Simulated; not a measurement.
# Ti2SiNi3: properties of a relaxed candidate, part 2 of 4

This session takes a relaxed cell of Ti2SiNi3 and sets out to compute bands, density of states and charges, tighten the relaxation and compute its phonons.

DFT PBE, scalar-relativistic, plane waves, PAW. Earlier steps stand in the parts before.

### Step 3. Variant: mp_grid.shift [0.5, 0.5, 0.5], pseudopotentials.kind nc, chi_scale 0.3, ecutwfc left out

Contents of input.yaml:

```yaml
crystal:
  lattice:
    - [4.8254546661, -2.9e-09, 0.0]
    - [-2.4127273305, 4.1789663271, 0.0]
    - [0.0, 0.0, 7.5396652027]
  atoms:
    - { symbol: Ti, position: [0.6666666667, 0.3333333333, 0.0533023357] }
    - { symbol: Ti, position: [0.3333333333, 0.6666666667, 0.9466976643] }
    - { symbol: Ti, position: [0.3333333333, 0.6666666667, 0.5533023357] }
    - { symbol: Ti, position: [0.6666666667, 0.3333333333, 0.4466976643] }
    - { symbol: Si, position: [0.0, 0.0, 0.5] }
    - { symbol: Si, position: [0.0, 0.0, 0.0] }
    - { symbol: Ni, position: [0.3387801333, 0.1693900666, 0.75] }
    - { symbol: Ni, position: [0.6612198667, 0.8306099334, 0.25] }
    - { symbol: Ni, position: [0.8306099334, 0.1693900666, 0.75] }
    - { symbol: Ni, position: [0.1693900666, 0.8306099334, 0.25] }
    - { symbol: Ni, position: [0.8306099334, 0.6612198667, 0.75] }
    - { symbol: Ni, position: [0.1693900666, 0.3387801333, 0.25] }
kpoints:
  mp_grid: { grid: [12, 12, 6], shift: [0.5, 0.5, 0.5] }
hamiltonian:
  xc: pbe
  pseudopotentials: { kind: nc }
scf:
  occupations: { method: gaussian, width: 0.1 }
  initial_density: { chi_scale: 0.3 }
output:
  forces: true
  eigenvalues: true
  stress: true
```

Run with:

```sh
$ dft run input.yaml --threads 4 --pin off --max-ram 8192MiB --backend cpu --events-out ev --progress --plain --runs-dir out
```

The program printed, shortened:

```text
Warning: crystal.symmetry: narrowed to the stabiliser of the k-point mesh — unitary ops 24 → 8; excluded 16 operations that carry a point of the 12×12×6 mesh (shift [0.5, 0.5, 0.5]) off the mesh (the run samples exactly the mesh kpoints.mp_grid names, as under crystal.symmetry.detect: [...]
Warning: RAYON_NUM_THREADS=4 ignored (pool sized by the plan → 4); use --threads N
[...]
Pseudopotentials: kind: nc
Pseudopotential: Ti, nc, valence charge 12, recommended cutoff 1155 eV (normal), Ti.nc.paw
Pseudopotential: Si, nc, valence charge 4, recommended cutoff 489.804952 eV (normal), Si.nc.paw
[...]
  atom   2  Ti     0.00000108    -0.00000062    -0.00084226
  atom   3  Ti     0.00000108    -0.00000062     0.00084226
  atom   4  Ti    -0.00000108     0.00000062    -0.00084226
  atom   5  Si    -0.00000000     0.00000000     0.00000000
  atom   6  Si    -0.00000000     0.00000000     0.00000000
  atom   7  Ni    -0.00133923    -0.00079821     0.00000000
  atom   8  Ni     0.00133923     0.00079821    -0.00000000
[...]
--- Stress (GPa, compression-positive) ---
       -0.029563       0.002027       0.000000
        0.002027      -0.027223      -0.000000
        0.000000      -0.000000      -0.181183
  P = ⅓ Tr σ = -0.0793 GPa (-0.793 kbar)
--- Band table (eV; the first three rows and the last of 126) ---
[...]
```

It took 3.4 min on 4 threads of Intel Xeon Platinum 8259CL at 2.50GHz (Skylake/Cascade Lake), shared host; peak memory 5.8 GiB.

| run | ending | energy change | pressure (GPa) | gap (eV) | force (eV/Å) | cycles | time |
| --- | --- | --- | --- | --- | --- | --- | --- |
| step 2 | converged | - | 0.0 | 0.00 | 0.00 | - | 58 s |
| variant | converged | not comparable | -0.1 | 0.00 | 0.00 | 16 | 3.4 min |

After a change of potentials the difference of the totals has no physical meaning; pressure, gap, moments and forces, where computed, barely move.

(Part 2 of 4 ends here.)
